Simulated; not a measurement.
# Cl₂HOSTa: a spread of methods and bases

How do the results and run time of Cl₂HOSTa respond when the settings are drawn wide?

Method: the settings change from run to run; program: unnamed code, Gaussian basis.

## 1. The molecule

The geometry comes from an earlier relaxation with PBE0-D4 in a triple-zeta def2 set; it is a stationary point. Ta takes a core potential in def2 sets; no spin-orbit term is included.

SMILES `[OH][Ta](=[S])([Cl])[Cl]`, 6 atoms, charge 0, spin multiplicity 1.

Atoms are counted from 1 here; the program's logs count them from 0.

Bond lengths: O1–Ta2 1.870 Å, O1–H6 0.959 Å, Ta2–S3 2.147 Å, Ta2–Cl4 2.285 Å, Ta2–Cl5 2.285 Å. Angles: Ta2–O1–H6 131.9°, O1–Ta2–S3 108.4°, O1–Ta2–Cl4 109.3°, O1–Ta2–Cl5 109.3°, S3–Ta2–Cl4 109.1°, S3–Ta2–Cl5 109.1°, Cl4–Ta2–Cl5 111.6°.

## 2. PBE/def2-mTZVP

This run has high accuracy.

Contents of in.yaml:

```yaml
crystal:
  periodic: [false, false, false]
  atoms:
    - {symbol: O, position_ang: [-0.889771, 0.587814, 1.047251]}
    - {symbol: Ta, position_ang: [0.155091, -0.076304, -0.353693]}
    - {symbol: S, position_ang: [1.557300, -1.486881, 0.455065]}
    - {symbol: Cl, position_ang: [-1.192400, -1.140938, -1.861119]}
    - {symbol: Cl, position_ang: [1.301332, 1.646685, -1.322689]}
    - {symbol: H, position_ang: [-0.889451, 0.405623, 1.989086]}
basis:
  gaussian: {orbitals: def2-mTZVP}
hamiltonian: {xc: {name: PBE}}
accuracy: high
```

On the command line:

```bash
dft run in.yaml --threads 4 --pin off --events-out ev --progress --plain --max-ram 10444MiB
```

Output:

```text
Functional definition: PBE
  name "PBE"
  cite "Perdew, Burke & Ernzerhof, Phys. Rev. Lett. 77, 3865 (1996) doi:10.1103/PhysRevLett.77.3865"
  parent pbe
  parameter kappa = 0.804
  parameter beta = 0.06672455060314922
  exchange = pbe_x(kappa = kappa, mu = beta*pi^2/3)
  correlation = pbe_c(beta = beta)
2460 factors; integrals over basis functions are off by at most 1.1e-7 eV
mean field evaluation 1: about -39479.8878 eV, gradient 6.8e1 eV
mean field evaluation 2: about -39354.1903 eV, gradient 2.3e2 eV
mean field evaluation 4: about -39480.5113 eV, gradient 5.5e1 eV
mean field evaluation 8: about -39487.9864 eV, gradient 7.2e-1 eV
mean field evaluation 16: about -39487.9922 eV, gradient 1.5e-4 eV
mean field -39487.99219094 eV, -1451.1569470948 hartree, gradient 4.5e-8 eV, S^2 0.000000; 0 other end points of the search recorded, 0 dependent functions left out
reference -39487.99219465 eV, -1451.1569472309 hartree; 36, 36 occupied and 93, 93 virtual orbitals, 2460 factors
Total energy: -39487.99219465 eV, -1451.1569472309 hartree
```

Run time: 3.4 s. Hardware: 4 threads of AMD EPYC 7B13, shared host; peak memory 0.43 GiB.

## 3. SPW92/x2c-TZVPPall

This run has charge +1, multiplicity 2, restricted open-shell orbitals.

Changes to in.yaml since step 2:

```diff
@@ -10,4 +10,6 @@
 basis:
-  gaussian: {orbitals: def2-mTZVP}
-hamiltonian: {xc: {name: PBE}}
-accuracy: high
+  gaussian: {orbitals: x2c-TZVPPall}
+total_charge: 1
+magnetization: {spin_polarized: false, initial_magnetization: 1}
+hamiltonian: {xc: {name: SPW92}}
+output: {forces: true}
```

Launched as before.

Output (excerpt; [...] marks lines left out):

```text
Functional definition: SPW92
  name "SPW92"
  cite "Dirac, Proc. Camb. Phil. Soc. 26, 376 (1930) doi:10.1017/S0305004100016108"
  cite "Slater, Phys. Rev. 81, 385 (1951) doi:10.1103/PhysRev.81.385"
  cite "Perdew & Wang, Phys. Rev. B 45, 13244 (1992) doi:10.1103/PhysRevB.45.13244"
[...]
1918 factors; their error is unknown
[...]
mean field -462336.88655265 eV, -16990.5671976126 hartree, gradient 5.5e-6 eV, S^2 0.750000; 10 other end points of the search recorded, 0 dependent functions left out
[...]
reference -462336.88660523 eV, -16990.5671995448 hartree; 66, 65 occupied and 202, 203 virtual orbitals, 1918 factors
Total energy: -462336.88660523 eV, -16990.5671995448 hartree
Relativity: scalar
Atom 0 at    -0.889771     0.587814     1.047251 Å, force     1.058038    -0.550682    -2.049329 eV/Å
Atom 1 at     0.155091    -0.076304    -0.353693 Å, force    -2.482069     2.405921    -0.960452 eV/Å
Atom 2 at     1.557300    -1.486881     0.455065 Å, force     1.224411    -1.191174     0.496265 eV/Å
Atom 3 at    -1.192400    -1.140938    -1.861119 Å, force     0.810519     0.401435     0.913934 eV/Å
Atom 4 at     1.301332     1.646685    -1.322689 Å, force    -0.458181    -1.016784     0.640005 eV/Å
Atom 5 at    -0.889451     0.405623     1.989086 Å, force    -0.152718    -0.048717     0.959578 eV/Å
Dipole moment:     0.073211    -0.141878     0.395491 e Å
```

Run time: 25 s. Hardware: 4 threads of AMD EPYC 7B13, shared host; peak memory 1.3 GiB.

Largest force 3.588 eV/Å.

## 4. HF/def2-SVPD

Options: high accuracy, the search for lower states set to off.

Changes to in.yaml since step 3:

```diff
@@ -10,6 +10,5 @@
 basis:
-  gaussian: {orbitals: x2c-TZVPPall}
-total_charge: 1
-magnetization: {spin_polarized: false, initial_magnetization: 1}
-hamiltonian: {xc: {name: SPW92}}
-output: {forces: true}
+  gaussian: {orbitals: def2-SVPD}
+hamiltonian: {xc: {name: HF}}
+accuracy: high
+scf: {lower_state_search: off}
```

The command is unchanged.

Output:

```text
Functional definition: HF
  name "HF"
  cite "Fock, Z. Phys. 61, 126 (1930) doi:10.1007/BF01340294"
  parent pbe
  exchange = exact_x
  correlation = 0
these checks for a lower state are left out or cut short: stability, starts, cluster_reference, orbital_swaps, neighbouring_geometries, increment
2787 factors; integrals over basis functions are off by at most 3.3e-9 eV
mean field evaluation 1: about -39399.6778 eV, gradient 5.1e1 eV
mean field evaluation 2: about -39399.8576 eV, gradient 5.2e1 eV
mean field evaluation 4: about -39406.1759 eV, gradient 6.0e0 eV
mean field evaluation 8: about -39406.2994 eV, gradient 6.6e-1 eV
mean field evaluation 16: about -39406.3013 eV, gradient 2.3e-8 eV
mean field -39406.30128475 eV, -1448.1548616642 hartree, gradient 2.5e-8 eV, S^2 0.000000; 0 other end points of the search recorded, 0 dependent functions left out
reference -39406.30128475 eV, -1448.1548616642 hartree; 36, 36 occupied and 111, 111 virtual orbitals, 2787 factors
Total energy: -39406.30128475 eV, -1448.1548616642 hartree
Checks for a lower state left out: stability, starts, cluster_reference, orbital_swaps, neighbouring_geometries, increment
```

Wall time 2.9 s (4 threads of AMD EPYC 7B13, shared host); peak memory 0.64 GiB.

## 5. wB97X-V/def2-SVPD

Set apart from the defaults: coordinates scaled by 1.25.

Contents of in.yaml:

```yaml
crystal:
  periodic: [false, false, false]
  atoms:
    - {symbol: O, position_ang: [-1.112214, 0.734768, 1.309064]}
    - {symbol: Ta, position_ang: [0.193863, -0.095380, -0.442116]}
    - {symbol: S, position_ang: [1.946625, -1.858602, 0.568831]}
    - {symbol: Cl, position_ang: [-1.490500, -1.426173, -2.326399]}
    - {symbol: Cl, position_ang: [1.626665, 2.058357, -1.653362]}
    - {symbol: H, position_ang: [-1.111814, 0.507028, 2.486358]}
basis:
  gaussian: {orbitals: def2-SVPD}
hamiltonian: {xc: {name: wB97X-V}}
output: {forces: true}
```

Launched as before.

Output (excerpt; [...] marks lines left out):

```text
Functional definition: wB97X-V
  name "wB97X-V"
  cite "Mardirossian & Head-Gordon, Phys. Chem. Chem. Phys. 16, 9904 (2014) doi:10.1039/C3CP54374A"
  cite "Becke, J. Chem. Phys. 107, 8554 (1997) doi:10.1063/1.475007"
  cite "Vydrov & Van Voorhis, J. Chem. Phys. 133, 244103 (2010) doi:10.1063/1.3521275"
[...]
      + integral(e_c_pw_opposite_spin*poly(b97_u_opposite, cos0, cos1)) + vv10(b, c)
1357 factors; integrals over basis functions are off by at most 1.1e-3 eV
433 factors; integrals over basis functions are off by at most 2.9e-5 eV
[...]
mean field -39474.46934616 eV, -1450.6599917152 hartree, gradient 4.9e-5 eV, S^2 0.000000; 0 other end points of the search recorded, 0 dependent functions left out
[...]
reference -39474.46934334 eV, -1450.6599916116 hartree; 36, 36 occupied and 111, 111 virtual orbitals, 1357 factors
Total energy: -39474.46934334 eV, -1450.6599916116 hartree
Atom 0 at    -1.112214     0.734768     1.309064 Å, force     2.756458    -2.697425     1.199090 eV/Å
Atom 1 at     0.193863    -0.095380    -0.442116 Å, force     1.097300    -1.605219     3.229006 eV/Å
Atom 2 at     1.946625    -1.858602     0.568831 Å, force    -4.618908     4.658323    -2.725460 eV/Å
Atom 3 at    -1.490500    -1.426173    -2.326399 Å, force     2.299909     1.813904     2.558497 eV/Å
Atom 4 at     1.626665     2.058357    -1.653362 Å, force    -1.950572    -2.937501     1.640757 eV/Å
Atom 5 at    -1.111814     0.507028     2.486358 Å, force     0.415811     0.767918    -5.901890 eV/Å
Dipole moment:    -0.138829     0.004056     0.621967 e Å
```

Wall time 9 s (4 threads of AMD EPYC 7B13, shared host); peak memory 0.6 GiB.

Largest force 7.104 eV/Å, dipole 3.06 D.

## 6. revPBE0/x2c-TZVPPall

Options: multiplicity 3, atoms shaken by 0.08 Å, D3(BJ) with three-body dispersion.

Contents of in.yaml:

```yaml
crystal:
  periodic: [false, false, false]
  atoms:
    - {symbol: O, position_ang: [-0.941426, 0.581265, 1.092389]}
    - {symbol: Ta, position_ang: [0.239276, -0.163498, -0.242356]}
    - {symbol: S, position_ang: [1.664362, -1.557560, 0.467106]}
    - {symbol: Cl, position_ang: [-1.261264, -1.142470, -1.743593]}
    - {symbol: Cl, position_ang: [1.344915, 1.676288, -1.222355]}
    - {symbol: H, position_ang: [-0.933103, 0.381948, 2.041401]}
basis:
  gaussian: {orbitals: x2c-TZVPPall}
magnetization: {spin_polarized: true, initial_magnetization: 2}
hamiltonian: {xc: {name: revPBE0}, dispersion: d3bjatm}
output: {forces: true}
```

Same command.

Output (excerpt; [...] marks lines left out):

```text
Functional definition: revPBE0
  name "revPBE0"
  cite "Zhang & Yang, Phys. Rev. Lett. 80, 890 (1998) doi:10.1103/PhysRevLett.80.890"
  cite "Adamo & Barone, J. Chem. Phys. 110, 6158 (1999) doi:10.1063/1.478522"
  cite "Perdew, Burke & Ernzerhof, Phys. Rev. Lett. 77, 3865 (1996) doi:10.1103/PhysRevLett.77.3865"
[...]
2091 factors; their error is unknown
[...]
mean field -462746.28447221 eV, -17005.6122936566 hartree, gradient 8.0e-8 eV, S^2 2.008527; 6 other end points of the search recorded, 0 dependent functions left out
[...]
reference -462746.28452421 eV, -17005.6122955674 hartree; 67, 65 occupied and 201, 203 virtual orbitals, 2091 factors
Total energy: -462746.69112001 eV, -17005.6272376876 hartree
Relativity: scalar
Atom 0 at    -0.941426     0.581265     1.092389 Å, force     0.853928    -0.539924    -0.136159 eV/Å
Atom 1 at     0.239276    -0.163498    -0.242356 Å, force    -5.224295     5.298942    -1.859688 eV/Å
Atom 2 at     1.664362    -1.557560     0.467106 Å, force     4.043104    -4.039240     1.818618 eV/Å
Atom 3 at    -1.261264    -1.142470    -1.743593 Å, force     0.572619    -0.028184     0.419091 eV/Å
Atom 4 at     1.344915     1.676288    -1.222355 Å, force    -0.180121    -0.729685     0.337559 eV/Å
Atom 5 at    -0.933103     0.381948     2.041401 Å, force    -0.065234     0.038090    -0.579421 eV/Å
Dipole moment:     0.105514    -0.295068     0.595820 e Å
```

Wall time 1.7 min (4 threads of AMD EPYC 7B13, shared host); peak memory 3 GiB.

Largest force 7.670 eV/Å, dipole 3.23 D, ⟨S²⟩ 2.009.

## 7. PBE0/ANO-RCC-VTZP

Options: atoms shaken by 0.03 Å, a grid of angular degree 11, D3(BJ) dispersion.

Contents of in.yaml:

```yaml
crystal:
  periodic: [false, false, false]
  atoms:
    - {symbol: O, position_ang: [-0.905891, 0.627166, 1.024464]}
    - {symbol: Ta, position_ang: [0.185022, -0.102303, -0.371937]}
    - {symbol: S, position_ang: [1.520115, -1.488364, 0.429367]}
    - {symbol: Cl, position_ang: [-1.190192, -1.143613, -1.814773]}
    - {symbol: Cl, position_ang: [1.243595, 1.671543, -1.335642]}
    - {symbol: H, position_ang: [-0.850683, 0.434467, 1.938753]}
basis:
  gaussian: {orbitals: ANO-RCC-VTZP, final_grid: {core_spheres: 5, valence_spheres: 4, degree: 11}}
hamiltonian: {xc: {name: PBE0}, dispersion: d3bj}
output: {forces: true}
```

The command is unchanged.

Output (excerpt; [...] marks lines left out):

```text
Functional definition: PBE0
  name "PBE0"
  cite "Adamo & Barone, J. Chem. Phys. 110, 6158 (1999) doi:10.1063/1.478522"
  cite "Perdew, Burke & Ernzerhof, Phys. Rev. Lett. 77, 3865 (1996) doi:10.1103/PhysRevLett.77.3865"
  parent pbe
[...]
1885 factors; integrals over basis functions are off by at most 1.1e-3 eV
[...]
mean field -462730.40133225 eV, -17005.0285990290 hartree, gradient 5.9e-5 eV, S^2 0.000000; 0 other end points of the search recorded, 0 dependent functions left out
[...]
reference -462730.40138639 eV, -17005.0286010185 hartree; 66, 66 occupied and 184, 184 virtual orbitals, 1885 factors
Total energy: -462730.60678347 eV, -17005.0361492222 hartree
Relativity: scalar
Atom 0 at    -0.905891     0.627166     1.024464 Å, force     0.905997    -0.475492    -2.194757 eV/Å
Atom 1 at     0.185022    -0.102303    -0.371937 Å, force    -2.164757     1.897088     0.484081 eV/Å
Atom 2 at     1.520115    -1.488364     0.429367 Å, force     1.161260    -0.929678     0.693554 eV/Å
Atom 3 at    -1.190192    -1.143613    -1.814773 Å, force    -0.068732    -0.054519    -0.261122 eV/Å
Atom 4 at     1.243595     1.671543    -1.335642 Å, force     0.112701    -0.216765    -0.021750 eV/Å
Atom 5 at    -0.850683     0.434467     1.938753 Å, force     0.053532    -0.220633     1.299996 eV/Å
Dipole moment:    -0.179589     0.081907     0.261586 e Å
```

Run time: 25 s. Hardware: 4 threads of AMD EPYC 7B13, shared host; peak memory 1.3 GiB.

Largest force 2.919 eV/Å, dipole 1.57 D.

## 8. PBE0-DH/def2-mTZVP

This run has atoms shaken by 0.15 Å, relativity set to scalar.

Contents of in.yaml:

```yaml
crystal:
  periodic: [false, false, false]
  atoms:
    - {symbol: O, position_ang: [-0.739084, 0.448322, 0.912019]}
    - {symbol: Ta, position_ang: [0.111865, -0.092828, -0.442309]}
    - {symbol: S, position_ang: [1.418547, -1.339323, 0.478244]}
    - {symbol: Cl, position_ang: [-0.789622, -1.347819, -1.823268]}
    - {symbol: Cl, position_ang: [1.134342, 1.799468, -1.215437]}
    - {symbol: H, position_ang: [-1.126050, 0.616566, 2.195723]}
basis:
  gaussian: {orbitals: def2-mTZVP}
hamiltonian: {xc: {name: PBE0-DH}, pseudopotentials: {relativity: scalar}}
```

Launched as before.

Output (excerpt; [...] marks lines left out):

```text
Functional definition: PBE0-DH
  name "PBE0-DH"
  cite "Brémond & Adamo, J. Chem. Phys. 135, 024106 (2011) doi:10.1063/1.3604569"
  cite "Perdew, Burke & Ernzerhof, Phys. Rev. Lett. 77, 3865 (1996) doi:10.1103/PhysRevLett.77.3865"
[...]
1244 factors; integrals over basis functions are off by at most 7.2e-4 eV
[...]
mean field -39573.02183716 eV, -1454.2817289581 hartree, gradient 4.0e-6 eV, S^2 0.000000; 0 other end points of the search recorded, 0 dependent functions left out
16 core orbitals not correlated: weight in the atoms' cores, before any rotation towards them, 1.000 or more for the frozen orbitals, at most 0.000 for the correlated occupied ones
reference -39573.02185771 eV, -1454.2817297131 hartree; 20, 20 occupied and 93, 93 virtual orbitals, 1244 factors
second order -32.40494258 eV of doubles, -0.00000000 eV of singles
Total energy: -39577.07247553 eV, -1454.4305871724 hartree
Relativity: scalar
```

Wall time 2.7 s (4 threads of AMD EPYC 7B13, shared host); peak memory 0.32 GiB.

## 9. B3LYP5/def2-mTZVPP

Contents of in.yaml:

```yaml
crystal:
  periodic: [false, false, false]
  atoms:
    - {symbol: O, position_ang: [-0.889771, 0.587814, 1.047251]}
    - {symbol: Ta, position_ang: [0.155091, -0.076304, -0.353693]}
    - {symbol: S, position_ang: [1.557300, -1.486881, 0.455065]}
    - {symbol: Cl, position_ang: [-1.192400, -1.140938, -1.861119]}
    - {symbol: Cl, position_ang: [1.301332, 1.646685, -1.322689]}
    - {symbol: H, position_ang: [-0.889451, 0.405623, 1.989086]}
basis:
  gaussian: {orbitals: def2-mTZVPP}
hamiltonian: {xc: {name: B3LYP5}}
output: {forces: true}
```

The command is unchanged.

Output (excerpt; [...] marks lines left out):

```text
Functional definition: B3LYP5
  name "B3LYP5"
  cite "Stephens, Devlin, Chabalowski & Frisch, J. Phys. Chem. 98, 11623 (1994) doi:10.1021/j100096a001"
  cite "Becke, Phys. Rev. A 38, 3098 (1988) doi:10.1103/PhysRevA.38.3098"
  cite "Lee, Yang & Parr, Phys. Rev. B 37, 785 (1988) doi:10.1103/PhysRevB.37.785"
  cite "Vosko, Wilk & Nusair, Can. J. Phys. 58, 1200 (1980) doi:10.1139/p80-159"
[...]
1423 factors; integrals over basis functions are off by at most 9.0e-4 eV
[...]
mean field -39498.38342445 eV, -1451.5388178827 hartree, gradient 5.0e-5 eV, S^2 0.000000; 0 other end points of the search recorded, 0 dependent functions left out
[...]
reference -39498.38368712 eV, -1451.5388275355 hartree; 36, 36 occupied and 110, 110 virtual orbitals, 1423 factors
Total energy: -39498.38368712 eV, -1451.5388275355 hartree
Atom 0 at    -0.889771     0.587814     1.047251 Å, force    -0.388164     0.291113     0.290559 eV/Å
Atom 1 at     0.155091    -0.076304    -0.353693 Å, force    -0.052986     0.068624    -0.109668 eV/Å
Atom 2 at     1.557300    -1.486881     0.455065 Å, force     0.513528    -0.518895     0.308014 eV/Å
Atom 3 at    -1.192400    -1.140938    -1.861119 Å, force    -0.394669    -0.297321    -0.431143 eV/Å
Atom 4 at     1.301332     1.646685    -1.322689 Å, force     0.319639     0.501180    -0.276914 eV/Å
Atom 5 at    -0.889451     0.405623     1.989086 Å, force     0.002652    -0.044701     0.219153 eV/Å
Dipole moment:    -0.277662     0.180326     0.352378 e Å
```

Run time: 2.6 s. Hardware: 4 threads of AMD EPYC 7B13, shared host; peak memory 0.42 GiB.

Largest force 0.792 eV/Å, dipole 2.32 D.

## 10. BLYP/def2-mTZVPP

Options: unrestricted orbitals, atoms shaken by 0.15 Å, density fitting with def2-universal-jkfit, D3(BJ) with three-body dispersion.

Contents of in.yaml:

```yaml
crystal:
  periodic: [false, false, false]
  atoms:
    - {symbol: O, position_ang: [-0.952814, 0.688464, 1.174138]}
    - {symbol: Ta, position_ang: [0.079716, 0.063248, -0.469370]}
    - {symbol: S, position_ang: [1.605783, -1.279243, 0.805652]}
    - {symbol: Cl, position_ang: [-1.512556, -0.960634, -1.860998]}
    - {symbol: Cl, position_ang: [1.412395, 1.632928, -1.243352]}
    - {symbol: H, position_ang: [-0.784793, 0.510056, 2.213400]}
basis:
  gaussian: {orbitals: def2-mTZVPP, fitting: {mean_field: def2-universal-jkfit}}
magnetization: {spin_polarized: true, initial_magnetization: 0}
hamiltonian: {xc: {name: BLYP}, dispersion: d3bjatm}
output: {forces: true}
```

The command is unchanged.

Output (excerpt; [...] marks lines left out):

```text
Functional definition: BLYP
  name "BLYP"
  cite "Becke, Phys. Rev. A 38, 3098 (1988) doi:10.1103/PhysRevA.38.3098"
  cite "Lee, Yang & Parr, Phys. Rev. B 37, 785 (1988) doi:10.1103/PhysRevB.37.785"
[...]
706 factors; integrals over basis functions are off by at most 8.8e-1 eV
[...]
mean field -39502.27043759 eV, -1451.6816629808 hartree, gradient 1.4e-5 eV, S^2 0.000000; 1 other end points of the search recorded, 0 dependent functions left out
[...]
reference -39502.27079986 eV, -1451.6816762939 hartree; 36, 36 occupied and 110, 110 virtual orbitals, 706 factors
Total energy: -39502.73913823 eV, -1451.6988874117 hartree
Atom 0 at    -0.952814     0.688464     1.174138 Å, force     1.159231    -0.631243     0.766464 eV/Å
Atom 1 at     0.079716     0.063248    -0.469370 Å, force    -0.362561    -2.982243     6.086054 eV/Å
Atom 2 at     1.605783    -1.279243     0.805652 Å, force    -2.115380     1.434288    -2.325565 eV/Å
Atom 3 at    -1.512556    -0.960634    -1.860998 Å, force     0.389129     0.026101     0.016388 eV/Å
Atom 4 at     1.412395     1.632928    -1.243352 Å, force     1.142046     1.786955    -1.068953 eV/Å
Atom 5 at    -0.784793     0.510056     2.213400 Å, force    -0.212465     0.366143    -3.474388 eV/Å
Dipole moment:    -0.166907     0.350718     0.028169 e Å
```

It took 2.4 s on 4 threads of AMD EPYC 7B13, shared host; peak memory 0.25 GiB.

Largest force 6.787 eV/Å, dipole 1.87 D, ⟨S²⟩ 0.000.

## 11. All runs side by side

```csv
level,charge,multiplicity,geometry,functions,energy (eV),time
PBE/def2-mTZVP,0,1,relaxed,129,-39487.992,3.4 s
SPW92/x2c-TZVPPall,1,2,relaxed,268,-462336.887,25 s
HF/def2-SVPD,0,1,relaxed,147,-39406.301,2.9 s
wB97X-V/def2-SVPD,0,1,scaled,147,-39474.469,9 s
revPBE0/x2c-TZVPPall,0,3,shaken,268,-462746.691,1.7 min
PBE0/ANO-RCC-VTZP,0,1,shaken,250,-462730.607,25 s
PBE0-DH/def2-mTZVP,0,1,shaken,129,-39577.072,2.7 s
B3LYP5/def2-mTZVPP,0,1,relaxed,146,-39498.384,2.6 s
BLYP/def2-mTZVPP,0,1,shaken,146,-39502.739,2.4 s
```

## 12. Results

| quantity | value |
| --- | --- |
| runs | 9 |
| quickest | BLYP/def2-mTZVPP, 2.4 s |
| slowest | revPBE0/x2c-TZVPPall, 1.7 min |
| spread of total energies, same state and geometry | 92.1 eV |

What this shows: Run time spans a factor of 44, from BLYP/def2-mTZVPP to revPBE0/x2c-TZVPPall. The jobs differ in tasks and options as well as level. At the PBE0-D4/def2-TZVP geometry and in the same state, runs without warnings or point charges leave forces up to 0.79 eV/Å (B3LYP5/def2-mTZVPP), against 7.1 eV/Å where the atoms were moved.
